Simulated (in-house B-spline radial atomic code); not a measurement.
# Np⁴²⁺: excited configurations

Aim: the energies of several excited configurations of Np⁴²⁺ above a reference configuration, each from its own self-consistent run.

Method: Dirac-Hartree-Fock, average of configuration, Fermi nucleus, basis-set limit. Code: in-house B-spline radial atomic code version 1.

**1. Starting point**

* element: neptunium (Z = 93)
* charge: +42
* electrons: 51
* configuration: [Kr] 4d10 4f5
* Hamiltonian: Dirac-Coulomb
* nucleus: Fermi, rms radius 5.744 fm

The outer shells:

[Kr] 4d10 4f5
```
[Kr] core
4d [↑↓][↑↓][↑↓][↑↓][↑↓]
4f [↑ ][↑ ][↑ ][↑ ][↑ ][  ][  ]
```

The boxes draw the filling by Hund's rule, which heavy ions in jj coupling don't follow; these runs average over all states of the configuration.

Input settings:

```ini
Z = 93
electrons = 51.0
configuration = [Kr] 4d10 4f5
hamiltonian = dirac
method = hf
spin_polarised = False
nucleus = fermi
rms_radius = 5.743554869145866
mass_number = 237
atomic_mass = 237.04817164
speed_of_light = 137.035999084
```

From the earlier run of the reference: total energy -27791.472706 hartree. Levels, eight at most:

```tsv
orbital	occupation	energy (eV)	<r> (bohr)
3d5/2	6	-5423.11	0.1375
4s1/2	2	-3099.61	0.3023
4p1/2	2	-2929.41	0.2989
4p3/2	4	-2647.09	0.3281
4d3/2	4	-2376.60	0.3189
4d5/2	6	-2321.79	0.3273
4f5/2	2.14286	-2003.14	0.3011
4f7/2	2.85714	-1987.66	0.3048
```

**2. [Kr] 4d9 4f4 5p1 6s1**

Input settings:

```ini
Z = 93
electrons = 51.0
configuration = [Kr] 4d9 4f4 5p1 6s1
hamiltonian = dirac
method = hf
spin_polarised = False
nucleus = fermi
rms_radius = 5.743554869145866
mass_number = 237
atomic_mass = 237.04817164
speed_of_light = 137.035999084
```

**3. Configuration [Kr] 4d8 4f5 5s1 5f1**

The settings differ from step 2 so:

```diff
@@ -2,3 +2,3 @@
 electrons = 51.0
-configuration = [Kr] 4d9 4f4 5p1 6s1
+configuration = [Kr] 4d8 4f5 5s1 5f1
 hamiltonian = dirac
```

**4. [Kr] 4d8 4f6 5d1**

The settings differ from step 3 so:

```diff
@@ -2,3 +2,3 @@
 electrons = 51.0
-configuration = [Kr] 4d8 4f5 5s1 5f1
+configuration = [Kr] 4d8 4f6 5d1
 hamiltonian = dirac
```

Q: How far above the reference does each configuration lie (order and size, in eV)?

As calculated:

| net move | configuration | energy above the reference (eV) | with Breit, QED, recoil (eV) | largest <r> (bohr) |
| --- | --- | --- | --- | --- |
| 2×4d → 4f, 5d | [Kr] 4d8 4f6 5d1 | 1371.98 | 1369.29 | 0.610 |
| 4d, 4f → 5p, 6s | [Kr] 4d9 4f4 5p1 6s1 | 1831.11 | 1832.03 | 0.856 |
| 2×4d → 5f, 5s | [Kr] 4d8 4f5 5s1 5f1 | 1887.35 | 1886.46 | 0.609 |

**Reading.** The lowest of them is 2×4d → 4f, 5d at 1371.98 eV and the highest 2×4d → 5f, 5s at 1887.35 eV. Two partly filled shells share a symmetry and can mix in the average, which may lower the energy, for: 2×4d → 4f, 5d; 2×4d → 5f, 5s. These are averages over configurations, without correlation, not spectroscopic levels.

Timing: 4 timed runs behind this needed 0.69 to 0.83 s of wall time each, on one thread (processor not recorded).
